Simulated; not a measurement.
# CH₄ClNOSi: a spread of methods and bases

Aim: run CH₄ClNOSi under a spread of inputs, and see what each costs and gives.

Method: the settings change from run to run; program: unnamed code, Gaussian basis.

## 1. The molecule

The structure was relaxed beforehand with PBE0-D4 in a triple-zeta def2 set.

SMILES `O/C(Cl)=N/[SiH3]`, 9 atoms, charge 0, spin multiplicity 1.

Atoms are counted from 1 here; the program's logs count them from 0.

Bond lengths: O1–C2 1.331 Å, O1–H6 0.968 Å, C2–Cl3 1.749 Å, C2–N4 1.242 Å, N4–Si5 1.734 Å, Si5–H7 1.486 Å, Si5–H8 1.481 Å, Si5–H9 1.486 Å. Angles: C2–O1–H6 105.9°, O1–C2–Cl3 108.5°, O1–C2–N4 125.3°, Cl3–C2–N4 126.2°, C2–N4–Si5 128.5°, N4–Si5–H7 110.4°, N4–Si5–H8 107.3°, N4–Si5–H9 110.7°, H7–Si5–H8 109.4°, H7–Si5–H9 109.5°, H8–Si5–H9 109.4°.

## 2. wB97M-V/cc-pVDZ

Set apart from the defaults: charge +1, multiplicity 2, relativity set to scalar.

Contents of in.yaml:

```yaml
crystal:
  periodic: [false, false, false]
  atoms:
    - {symbol: O, position_ang: [-1.554230, 1.499770, 1.155896]}
    - {symbol: C, position_ang: [-0.568598, 0.685001, 0.788051]}
    - {symbol: Cl, position_ang: [0.501018, 0.456474, 2.153087]}
    - {symbol: N, position_ang: [-0.438901, 0.177557, -0.337911]}
    - {symbol: Si, position_ang: [0.806312, -0.888170, -0.904851]}
    - {symbol: H, position_ang: [-2.120763, 1.600125, 0.377302]}
    - {symbol: H, position_ang: [2.127217, -0.208242, -0.868663]}
    - {symbol: H, position_ang: [0.476029, -1.247905, -2.303295]}
    - {symbol: H, position_ang: [0.860413, -2.121011, -0.076716]}
basis:
  gaussian: {orbitals: cc-pVDZ}
total_charge: 1
magnetization: {spin_polarized: true, initial_magnetization: 1}
hamiltonian: {xc: {name: wB97M-V}, pseudopotentials: {relativity: scalar}}
output: {forces: true}
```

On the command line:

```sh
$ dft run in.yaml --threads 4 --pin off --events-out ev --progress --plain --max-ram 10444MiB
```

Log, cut to the lines that bear on the results:

```text
Functional definition: wB97M-V
  name "wB97M-V"
  cite "Mardirossian & Head-Gordon, J. Chem. Phys. 144, 214110 (2016) doi:10.1063/1.4952647"
  cite "Becke, J. Chem. Phys. 107, 8554 (1997) doi:10.1063/1.475007"
  cite "Vydrov & Van Voorhis, J. Chem. Phys. 133, 244103 (2010) doi:10.1063/1.3521275"
  # Of w^i u^j: cxij and so on, Table III.
[...]
  gx(w, u) = 1 - cx + cx01*u + cx10*w
  gss(w, u) = css00 + css04*u^4 + css10*w + css20*w^2 + css43*w^4*u^3
  gos(w, u) = cos00 + cos10*w + (cos20 + cos21*u)*w^2 + (cos60 + cos61*u)*w^6
[...]
      + integral(e_c_pw_mod_opposite_spin*gos(b97_w_opposite, b97_u_opposite)) + vv10(b, c)
944 factors; integrals over basis functions are off by at most 1.1e-3 eV
278 factors; integrals over basis functions are off by at most 8.6e-6 eV
[...]
mean field -25078.02533765 eV, -921.6004326626 hartree, gradient 1.3e-5 eV, S^2 0.758173; 2 other end points of the search recorded, 0 dependent functions left out
[...]
reference -25078.02537756 eV, -921.6004341291 hartree; 28, 27 occupied and 70, 71 virtual orbitals, 944 factors
Total energy: -25078.02537756 eV, -921.6004341291 hartree
Relativity: scalar
Atom 0 at    -1.554230     1.499770     1.155896 Å, force     1.034363    -0.957779    -0.629187 eV/Å
Atom 1 at    -0.568598     0.685001     0.788051 Å, force    -1.905728     2.815043     4.065878 eV/Å
Atom 2 at     0.501018     0.456474     2.153087 Å, force    -0.262006    -0.263864    -1.232484 eV/Å
Atom 3 at    -0.438901     0.177557    -0.337911 Å, force     0.610242    -0.529701    -0.298006 eV/Å
Atom 4 at     0.806312    -0.888170    -0.904851 Å, force     2.124626    -2.140346    -1.945630 eV/Å
Atom 5 at    -2.120763     1.600125     0.377302 Å, force    -0.703122     0.402348    -0.224569 eV/Å
Atom 6 at     2.127217    -0.208242    -0.868663 Å, force    -0.254188     0.411451     0.095729 eV/Å
Atom 7 at     0.476029    -1.247905    -2.303295 Å, force    -0.199548     0.111977    -0.039047 eV/Å
Atom 8 at     0.860413    -2.121011    -0.076716 Å, force    -0.444638     0.150871     0.207315 eV/Å
Dipole moment:    -0.229350    -0.041349    -0.522802 e Å
```

Wall time 19 s (4 threads of Arm Neoverse V1, shared host); peak memory 0.49 GiB.

Largest force 5.300 eV/Å, ⟨S²⟩ 0.758.

## 3. revPBE0/aug-pcseg-2

Set apart from the defaults: unrestricted orbitals, density fitting with cc-pVTZ-jkfit.

Changes to in.yaml since step 2:

```diff
@@ -13,6 +13,5 @@
 basis:
-  gaussian: {orbitals: cc-pVDZ}
-total_charge: 1
-magnetization: {spin_polarized: true, initial_magnetization: 1}
-hamiltonian: {xc: {name: wB97M-V}, pseudopotentials: {relativity: scalar}}
+  gaussian: {orbitals: aug-pcseg-2, fitting: {mean_field: cc-pVTZ-jkfit}}
+magnetization: {spin_polarized: true, initial_magnetization: 0}
+hamiltonian: {xc: {name: revPBE0}}
 output: {forces: true}
```

Launched as before.

Log, cut to the lines that bear on the results:

```text
Functional definition: revPBE0
  name "revPBE0"
  cite "Zhang & Yang, Phys. Rev. Lett. 80, 890 (1998) doi:10.1103/PhysRevLett.80.890"
  cite "Adamo & Barone, J. Chem. Phys. 110, 6158 (1999) doi:10.1063/1.478522"
  cite "Perdew, Burke & Ernzerhof, Phys. Rev. Lett. 77, 3865 (1996) doi:10.1103/PhysRevLett.77.3865"
[...]
599 factors; integrals over basis functions are off by at most 9.4e-1 eV
[...]
mean field -25036.81765316 eV, -920.0860781892 hartree, gradient 2.1e-5 eV, S^2 0.000000; 0 other end points of the search recorded, 0 dependent functions left out
[...]
reference -25036.81772030 eV, -920.0860806564 hartree; 28, 28 occupied and 302, 302 virtual orbitals, 599 factors
Total energy: -25036.81772030 eV, -920.0860806564 hartree
Atom 0 at    -1.554230     1.499770     1.155896 Å, force    -0.251767     0.152343    -0.057502 eV/Å
Atom 1 at    -0.568598     0.685001     0.788051 Å, force     0.012247    -0.011182    -0.004293 eV/Å
Atom 2 at     0.501018     0.456474     2.153087 Å, force     0.112801    -0.010628     0.176770 eV/Å
Atom 3 at    -0.438901     0.177557    -0.337911 Å, force    -0.040944    -0.022813    -0.134565 eV/Å
Atom 4 at     0.806312    -0.888170    -0.904851 Å, force     0.082563    -0.083181    -0.073618 eV/Å
Atom 5 at    -2.120763     1.600125     0.377302 Å, force     0.064710    -0.001172     0.116871 eV/Å
Atom 6 at     2.127217    -0.208242    -0.868663 Å, force     0.020122     0.005224    -0.006405 eV/Å
Atom 7 at     0.476029    -1.247905    -2.303295 Å, force    -0.001682    -0.007289    -0.019623 eV/Å
Atom 8 at     0.860413    -2.121011    -0.076716 Å, force     0.001951    -0.021302     0.002365 eV/Å
Dipole moment:    -0.166955     0.066381    -0.128668 e Å
```

It took 9.5 s on 4 threads of Arm Neoverse V1, shared host; peak memory 0.77 GiB.

Largest force 0.300 eV/Å, dipole 1.06 D, ⟨S²⟩ 0.000.

## 4. CCSDT/STO-3G

This run has unrestricted orbitals.

Changes to in.yaml since step 3:

```diff
@@ -13,5 +13,5 @@
 basis:
-  gaussian: {orbitals: aug-pcseg-2, fitting: {mean_field: cc-pVTZ-jkfit}}
+  gaussian: {orbitals: STO-3G}
 magnetization: {spin_polarized: true, initial_magnetization: 0}
-hamiltonian: {xc: {name: revPBE0}}
-output: {forces: true}
+hamiltonian: {xc: {name: HF}}
+correlation: {method: ccsdt}
```

Same command.

Log, cut to the lines that bear on the results:

```text
Functional definition: HF
  name "HF"
  cite "Fock, Z. Phys. 61, 126 (1930) doi:10.1007/BF01340294"
  parent pbe
[...]
732 factors; integrals over basis functions are off by at most 4.7e-8 eV
[...]
mean field -24693.86891195 eV, -907.4829444087 hartree, gradient 1.3e-7 eV, S^2 0.005522; 4 other end points of the search recorded, 0 dependent functions left out
determinant -24693.86891195 eV, -907.4829444087 hartree, with singles and doubles -24700.63545825 eV, -907.7316103986 hartree
determinant -24693.86888047 eV, -907.4829432518 hartree, with singles and doubles -24700.63539610 eV, -907.7316081146 hartree
determinant -24693.86891195 eV, -907.4829444087 hartree, with singles and doubles -24700.63517729 eV, -907.7316000736 hartree
determinant -24693.86888047 eV, -907.4829432518 hartree, with singles and doubles -24700.63509955 eV, -907.7315972166 hartree
13 core orbitals not correlated: weight in the atoms' cores, before any rotation towards them, 1.000 or more for the frozen orbitals, at most 0.000 for the correlated occupied ones
reference -24693.86888047 eV, -907.4829432518 hartree; 15, 15 occupied and 9, 9 virtual orbitals, 732 factors
second order -5.64027622 eV of doubles, -0.00000000 eV of singles
cycle   1  -6.26169235 eV  change   -6.2e-1 eV  update   1.1e-1
[...]
cycle  13  -6.97387323 eV  change   -1.7e-6 eV  update   1.5e-6
Total energy: -24700.84275370 eV, -907.7392283659 hartree
```

It took 4 s on 4 threads of Arm Neoverse V1, shared host.

⟨S²⟩ 0.000, T1 0.011.

## 5. CAM-B3LYP/6-31G

This run has multiplicity 3.

Changes to in.yaml since step 4:

```diff
@@ -13,5 +13,5 @@
 basis:
-  gaussian: {orbitals: STO-3G}
-magnetization: {spin_polarized: true, initial_magnetization: 0}
-hamiltonian: {xc: {name: HF}}
-correlation: {method: ccsdt}
+  gaussian: {orbitals: 6-31G}
+magnetization: {spin_polarized: true, initial_magnetization: 2}
+hamiltonian: {xc: {name: CAM-B3LYP}}
+output: {forces: true}
```

The command is unchanged.

Log, cut to the lines that bear on the results:

```text
Functional definition: CAM-B3LYP
  name "CAM-B3LYP"
  cite "Yanai, Tew & Handy, Chem. Phys. Lett. 393, 51 (2004) doi:10.1016/j.cplett.2004.06.011"
  cite "Iikura, Tsuneda, Yanai & Hirao, J. Chem. Phys. 115, 3540 (2001) doi:10.1063/1.1383587"
  cite "Becke, Phys. Rev. A 38, 3098 (1988) doi:10.1103/PhysRevA.38.3098"
  cite "Lee, Yang & Parr, Phys. Rev. B 37, 785 (1988) doi:10.1103/PhysRevB.37.785"
  cite "Vosko, Wilk & Nusair, Can. J. Phys. 58, 1200 (1980) doi:10.1139/p80-159"
[...]
  # Exact exchange under (alpha + beta erf(omega r))/r, Becke's under what is left of 1/r.
[...]
743 factors; integrals over basis functions are off by at most 2.3e-4 eV
305 factors; integrals over basis functions are off by at most 6.6e-6 eV
[...]
mean field -25028.08648934 eV, -919.7652138368 hartree, gradient 2.4e-8 eV, S^2 2.005952; 2 other end points of the search recorded, 0 dependent functions left out
[...]
Total energy: -25028.08660942 eV, -919.7652182498 hartree
Atom 0 at    -1.554230     1.499770     1.155896 Å, force    -2.709601     1.720559     0.233942 eV/Å
Atom 1 at    -0.568598     0.685001     0.788051 Å, force    -0.223536     2.751874     7.305422 eV/Å
Atom 2 at     0.501018     0.456474     2.153087 Å, force     1.222563    -0.490877     0.618279 eV/Å
Atom 3 at    -0.438901     0.177557    -0.337911 Å, force     1.948681    -3.380744    -6.758729 eV/Å
Atom 4 at     0.806312    -0.888170    -0.904851 Å, force     0.338857    -1.179032    -1.339087 eV/Å
Atom 5 at    -2.120763     1.600125     0.377302 Å, force    -0.771589     0.590867    -0.080112 eV/Å
Atom 6 at     2.127217    -0.208242    -0.868663 Å, force     0.193122     0.206296     0.073702 eV/Å
Atom 7 at     0.476029    -1.247905    -2.303295 Å, force    -0.062788    -0.019831    -0.208356 eV/Å
Atom 8 at     0.860413    -2.121011    -0.076716 Å, force     0.064292    -0.199113     0.154938 eV/Å
Dipole moment:    -0.066548    -0.188591    -0.560566 e Å
```

It took 6.5 s on 4 threads of Arm Neoverse V1, shared host.

Largest force 7.810 eV/Å, dipole 2.86 D, ⟨S²⟩ 2.006.

## 6. wB97X-V/cc-pVTZ

Changes to in.yaml since step 5:

```diff
@@ -13,5 +13,3 @@
 basis:
-  gaussian: {orbitals: 6-31G}
-magnetization: {spin_polarized: true, initial_magnetization: 2}
-hamiltonian: {xc: {name: CAM-B3LYP}}
-output: {forces: true}
+  gaussian: {orbitals: cc-pVTZ}
+hamiltonian: {xc: {name: wB97X-V}}
```

Same command.

Log, cut to the lines that bear on the results:

```text
Functional definition: wB97X-V
  name "wB97X-V"
  cite "Mardirossian & Head-Gordon, Phys. Chem. Chem. Phys. 16, 9904 (2014) doi:10.1039/C3CP54374A"
  cite "Becke, J. Chem. Phys. 107, 8554 (1997) doi:10.1063/1.475007"
  cite "Vydrov & Van Voorhis, J. Chem. Phys. 133, 244103 (2010) doi:10.1063/1.3521275"
[...]
      + integral(e_c_pw_opposite_spin*poly(b97_u_opposite, cos0, cos1)) + vv10(b, c)
1318 factors; their error is unknown
270 factors; integrals over basis functions are off by at most 1.9e-5 eV
[...]
mean field -25037.66442704 eV, -920.1171965553 hartree, gradient 2.6e-5 eV, S^2 0.000000; 0 other end points of the search recorded, 0 dependent functions left out
reference -25037.66442510 eV, -920.1171964839 hartree; 28, 28 occupied and 186, 186 virtual orbitals, 1318 factors
Total energy: -25037.66442510 eV, -920.1171964839 hartree
```

It took 6.5 s on 4 threads of Arm Neoverse V1, shared host; peak memory 0.54 GiB.

## 7. B3LYP/x2c-TZVPPall

This run has density fitting with def2-universal-jkfit, D4 dispersion.

Changes to in.yaml since step 6:

```diff
@@ -13,3 +13,3 @@
 basis:
-  gaussian: {orbitals: cc-pVTZ}
-hamiltonian: {xc: {name: wB97X-V}}
+  gaussian: {orbitals: x2c-TZVPPall, fitting: {mean_field: def2-universal-jkfit}}
+hamiltonian: {xc: {name: B3LYP}, dispersion: d4}
```

Launched as before.

Log, cut to the lines that bear on the results:

```text
Functional definition: B3LYP
  name "B3LYP"
  cite "Stephens, Devlin, Chabalowski & Frisch, J. Phys. Chem. 98, 11623 (1994) doi:10.1021/j100096a001"
  cite "Becke, Phys. Rev. A 38, 3098 (1988) doi:10.1103/PhysRevA.38.3098"
  cite "Lee, Yang & Parr, Phys. Rev. B 37, 785 (1988) doi:10.1103/PhysRevB.37.785"
  cite "Vosko, Wilk & Nusair, Can. J. Phys. 58, 1200 (1980) doi:10.1139/p80-159"
[...]
557 factors; integrals over basis functions are off by at most 1.4e0 eV
[...]
mean field -25101.24846467 eV, -922.4538668393 hartree, gradient 5.1e-5 eV, S^2 0.000000; 0 other end points of the search recorded, 0 dependent functions left out
reference -25101.24873618 eV, -922.4538768173 hartree; 28, 28 occupied and 205, 205 virtual orbitals, 557 factors
Total energy: -25101.60342022 eV, -922.4669112154 hartree
Relativity: scalar
```

Run time: 2.2 s. Hardware: 4 threads of Arm Neoverse V1, shared host; peak memory 0.34 GiB.

## 8. r2SCAN50/pcseg-2

This run has density fitting with cc-pVTZ-jkfit.

Changes to in.yaml since step 7:

```diff
@@ -13,3 +13,4 @@
 basis:
-  gaussian: {orbitals: x2c-TZVPPall, fitting: {mean_field: def2-universal-jkfit}}
-hamiltonian: {xc: {name: B3LYP}, dispersion: d4}
+  gaussian: {orbitals: pcseg-2, fitting: {mean_field: cc-pVTZ-jkfit}}
+hamiltonian: {xc: {name: r2SCAN50}}
+output: {forces: true}
```

Launched as before.

Log, cut to the lines that bear on the results:

```text
Functional definition: r2SCAN50
  name "r2SCAN50"
  cite "Bursch, Neugebauer, Ehlert & Grimme, J. Chem. Phys. 156, 134105 (2022) doi:10.1063/5.0086040"
  cite "Furness, Kaplan, Ning, Perdew & Sun, J. Phys. Chem. Lett. 11, 8208 (2020) doi:10.1021/acs.jpclett.0c02405"
  cite "Furness, Kaplan, Ning, Perdew & Sun, J. Phys. Chem. Lett. 11, 9248 (2020) doi:10.1021/acs.jpclett.0c03077"
  parent r2scan
[...]
599 factors; integrals over basis functions are off by at most 9.4e-1 eV
[...]
mean field -25036.61105717 eV, -920.0784859265 hartree, gradient 4.9e-5 eV, S^2 0.000000; 0 other end points of the search recorded, 0 dependent functions left out
[...]
reference -25036.61106584 eV, -920.0784862452 hartree; 28, 28 occupied and 186, 186 virtual orbitals, 599 factors
Total energy: -25036.61106584 eV, -920.0784862452 hartree
Atom 0 at    -1.554230     1.499770     1.155896 Å, force     0.145293    -0.418954    -0.859852 eV/Å
Atom 1 at    -0.568598     0.685001     0.788051 Å, force    -0.196522    -0.036377    -0.459000 eV/Å
Atom 2 at     0.501018     0.456474     2.153087 Å, force    -0.253443     0.045819    -0.349161 eV/Å
Atom 3 at    -0.438901     0.177557    -0.337911 Å, force     0.134821     0.250378     0.927405 eV/Å
Atom 4 at     0.806312    -0.888170    -0.904851 Å, force    -0.080967     0.058296     0.000987 eV/Å
Atom 5 at    -2.120763     1.600125     0.377302 Å, force     0.436900    -0.071084     0.617711 eV/Å
Atom 6 at     2.127217    -0.208242    -0.868663 Å, force    -0.232032    -0.110473     0.005159 eV/Å
Atom 7 at     0.476029    -1.247905    -2.303295 Å, force     0.061185     0.061941     0.249464 eV/Å
Atom 8 at     0.860413    -2.121011    -0.076716 Å, force    -0.015235     0.220454    -0.132712 eV/Å
Dipole moment:    -0.147068     0.045667    -0.147668 e Å
```

It took 3.9 s on 4 threads of Arm Neoverse V1, shared host; peak memory 0.35 GiB.

Largest force 0.970 eV/Å, dipole 1.02 D.

## 9. revPBE0/def2-SVP

Set apart from the defaults: charge +1, multiplicity 2, atoms shaken by 0.08 Å, D3(BJ) dispersion, high accuracy.

Contents of in.yaml:

```yaml
crystal:
  periodic: [false, false, false]
  atoms:
    - {symbol: O, position_ang: [-1.374382, 1.502689, 1.277688]}
    - {symbol: C, position_ang: [-0.608515, 0.685140, 0.823485]}
    - {symbol: Cl, position_ang: [0.459518, 0.530963, 2.122289]}
    - {symbol: N, position_ang: [-0.628579, 0.195799, -0.470268]}
    - {symbol: Si, position_ang: [0.709745, -0.948646, -0.841622]}
    - {symbol: H, position_ang: [-2.109443, 1.518708, 0.432830]}
    - {symbol: H, position_ang: [2.048362, -0.191457, -0.910434]}
    - {symbol: H, position_ang: [0.459700, -1.189739, -2.195053]}
    - {symbol: H, position_ang: [0.835319, -2.249716, -0.095900]}
basis:
  gaussian: {orbitals: def2-SVP}
total_charge: 1
magnetization: {spin_polarized: true, initial_magnetization: 1}
hamiltonian: {xc: {name: revPBE0}, dispersion: d3bj}
accuracy: high
output: {forces: true}
```

The command is unchanged.

Log, cut to the lines that bear on the results:

```text
Functional definition: revPBE0
  name "revPBE0"
  cite "Zhang & Yang, Phys. Rev. Lett. 80, 890 (1998) doi:10.1103/PhysRevLett.80.890"
  cite "Adamo & Barone, J. Chem. Phys. 110, 6158 (1999) doi:10.1063/1.478522"
  cite "Perdew, Burke & Ernzerhof, Phys. Rev. Lett. 77, 3865 (1996) doi:10.1103/PhysRevLett.77.3865"
[...]
2218 factors; integrals over basis functions are off by at most 3.9e-9 eV
[...]
mean field -25012.32994366 eV, -919.1861714634 hartree, gradient 7.4e-8 eV, S^2 0.759518; 2 other end points of the search recorded, 0 dependent functions left out
[...]
reference -25012.32994671 eV, -919.1861715754 hartree; 28, 27 occupied and 70, 71 virtual orbitals, 2218 factors
Total energy: -25012.79899046 eV, -919.2034086152 hartree
Atom 0 at    -1.374382     1.502689     1.277688 Å, force    -8.424423     3.118711    -4.135498 eV/Å
Atom 1 at    -0.608515     0.685140     0.823485 Å, force     3.664877    -2.359162    -0.591504 eV/Å
Atom 2 at     0.459518     0.530963     2.122289 Å, force     2.415090    -1.785845    -0.025207 eV/Å
Atom 3 at    -0.628579     0.195799    -0.470268 Å, force     0.985976     0.491688     2.821513 eV/Å
Atom 4 at     0.709745    -0.948646    -0.841622 Å, force     0.857275    -0.633637    -0.204223 eV/Å
Atom 5 at    -2.109443     1.518708     0.432830 Å, force     1.667310     0.958868     3.030477 eV/Å
Atom 6 at     2.048362    -0.191457    -0.910434 Å, force    -0.527612     0.169983     0.567272 eV/Å
Atom 7 at     0.459700    -1.189739    -2.195053 Å, force    -0.433338    -0.521209    -1.880560 eV/Å
Atom 8 at     0.835319    -2.249716    -0.095900 Å, force    -0.205154     0.560603     0.417730 eV/Å
Dipole moment:    -0.277995     0.001261    -0.229720 e Å
```

It took 12 s on 4 threads of Arm Neoverse V1, shared host; peak memory 0.61 GiB.

Largest force 9.889 eV/Å, ⟨S²⟩ 0.760.

## 10. revPBE0/ANO-RCC-VTZP

Set apart from the defaults: multiplicity 3, D4 dispersion, high accuracy.

Contents of in.yaml:

```yaml
crystal:
  periodic: [false, false, false]
  atoms:
    - {symbol: O, position_ang: [-1.554230, 1.499770, 1.155896]}
    - {symbol: C, position_ang: [-0.568598, 0.685001, 0.788051]}
    - {symbol: Cl, position_ang: [0.501018, 0.456474, 2.153087]}
    - {symbol: N, position_ang: [-0.438901, 0.177557, -0.337911]}
    - {symbol: Si, position_ang: [0.806312, -0.888170, -0.904851]}
    - {symbol: H, position_ang: [-2.120763, 1.600125, 0.377302]}
    - {symbol: H, position_ang: [2.127217, -0.208242, -0.868663]}
    - {symbol: H, position_ang: [0.476029, -1.247905, -2.303295]}
    - {symbol: H, position_ang: [0.860413, -2.121011, -0.076716]}
basis:
  gaussian: {orbitals: ANO-RCC-VTZP}
magnetization: {spin_polarized: true, initial_magnetization: 2}
hamiltonian: {xc: {name: revPBE0}, dispersion: d4}
accuracy: high
```

Same command.

Log, cut to the lines that bear on the results:

```text
Functional definition: revPBE0
  name "revPBE0"
  cite "Zhang & Yang, Phys. Rev. Lett. 80, 890 (1998) doi:10.1103/PhysRevLett.80.890"
  cite "Adamo & Barone, J. Chem. Phys. 110, 6158 (1999) doi:10.1063/1.478522"
  cite "Perdew, Burke & Ernzerhof, Phys. Rev. Lett. 77, 3865 (1996) doi:10.1103/PhysRevLett.77.3865"
[...]
4068 factors; integrals over basis functions are off by at most 3.6e-9 eV
[...]
mean field -25089.83547262 eV, -922.0344471175 hartree, gradient 5.9e-8 eV, S^2 2.008323; 4 other end points of the search recorded, 0 dependent functions left out
reference -25089.83547838 eV, -922.0344473293 hartree; 29, 27 occupied and 185, 187 virtual orbitals, 4068 factors
Total energy: -25090.34919986 eV, -922.0533262454 hartree
Relativity: scalar
```

Run time: 1.9 min. Hardware: 4 threads of Arm Neoverse V1, shared host; peak memory 2 GiB.

⟨S²⟩ 2.008.

## 11. All runs side by side

```csv
level,charge,multiplicity,geometry,functions,energy (eV),time
wB97M-V/cc-pVDZ,1,2,relaxed,98,-25078.025,19 s
revPBE0/aug-pcseg-2,0,1,relaxed,330,-25036.818,9.5 s
CCSDT/STO-3G,0,1,relaxed,37,-24700.843,4 s
CAM-B3LYP/6-31G,0,3,relaxed,61,-25028.087,6.5 s
wB97X-V/cc-pVTZ,0,1,relaxed,214,-25037.664,6.5 s
B3LYP/x2c-TZVPPall,0,1,relaxed,233,-25101.603,2.2 s
r2SCAN50/pcseg-2,0,1,relaxed,214,-25036.611,3.9 s
revPBE0/def2-SVP,1,2,shaken,98,-25012.799,12 s
revPBE0/ANO-RCC-VTZP,0,3,relaxed,214,-25090.349,1.9 min
```

## 12. Summary of results

| quantity | value |
| --- | --- |
| runs | 9 |
| quickest | B3LYP/x2c-TZVPPall, 2.2 s |
| slowest | revPBE0/ANO-RCC-VTZP, 1.9 min |
| spread of total energies, same state and geometry | 400.8 eV |
| dipole, same state and geometry | 1.02 to 1.06 D |

**Reading.** Run time spans a factor of 52, from B3LYP/x2c-TZVPPall to revPBE0/ANO-RCC-VTZP. The jobs differ in tasks and options as well as level. Total energies at one charge and spin differ by 401 eV between levels, so only differences within one level mean anything. Some of these runs are scalar-relativistic and others not, which shifts the totals of all-electron atoms past neon by several eV an atom and more; core potentials, where a basis has them, take the core out of the total altogether. At the PBE0-D4/def2-TZVP geometry and in the same state, the sound runs without point charges leave forces up to 0.97 eV/Å (r2SCAN50/pcseg-2).
